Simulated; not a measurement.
Crystal: Cr3As.

```
CELL_PARAMETERS angstrom
0.00000 2.88728 2.88728
2.88728 0.00000 2.88728
2.88728 2.88728 0.00000
ATOMIC_POSITIONS crystal
As 0.00000 0.00000 0.00000
Cr 0.50000 0.50000 0.50000
Cr 0.75000 0.75000 0.75000
Cr 0.25000 0.25000 0.25000
```

The cell comes from a database or a generator and needn't be the stable form of this composition.

Alike in all runs: program unnamed; functional PBE; potentials or basis built-in PAW; cutoff 420 eV (not typed: the program's choice for these potentials); k mesh 8 × 8 × 8; occupations fermi-dirac, width 0.05 eV.

Starts and where they ended:

```tsv
start	free energy over the lowest (meV/atom)	net moment (μB)	site or absolute moments (μB)	gap
no spin polarisation	27.5	-	-	none (metal or under the smearing width)
collinear spin, random start of up to 3.25 μB	0.0	-0.87	As +0.04; Cr +1.53, -1.17	none (metal or under the smearing width)
collinear spin, ferrimagnetic start of up to 3 μB	0.0	-0.87	As +0.04; Cr +1.53, -1.17	none (metal or under the smearing width)
collinear spin, antiferromagnetic start of up to 3 μB	0.0	-0.87	As +0.04; Cr +1.53, -1.17	none (metal or under the smearing width)
collinear spin, ferromagnetic start of up to 3 μB	0.0	-0.87	As +0.04; Cr +1.53, -1.17	none (metal or under the smearing width)
```

Allowing spin polarisation gains 27 meV/atom. A still lower state may exist.

Caveats: the starting moments weren't kept (some runs).

Timing: 5 timed runs behind this (PBE single point; inputs of 4 atoms) took 1.4 to 9.9 s of wall time each (median 9.6 s), on 2 threads of Arm Neoverse V2. Launch command: `dft run input.yaml --threads 2 --pin off --max-ram 5632MiB --backend cpu --events-out ev --progress --plain --runs-dir out`. The hosts were shared, and the program was a development build.
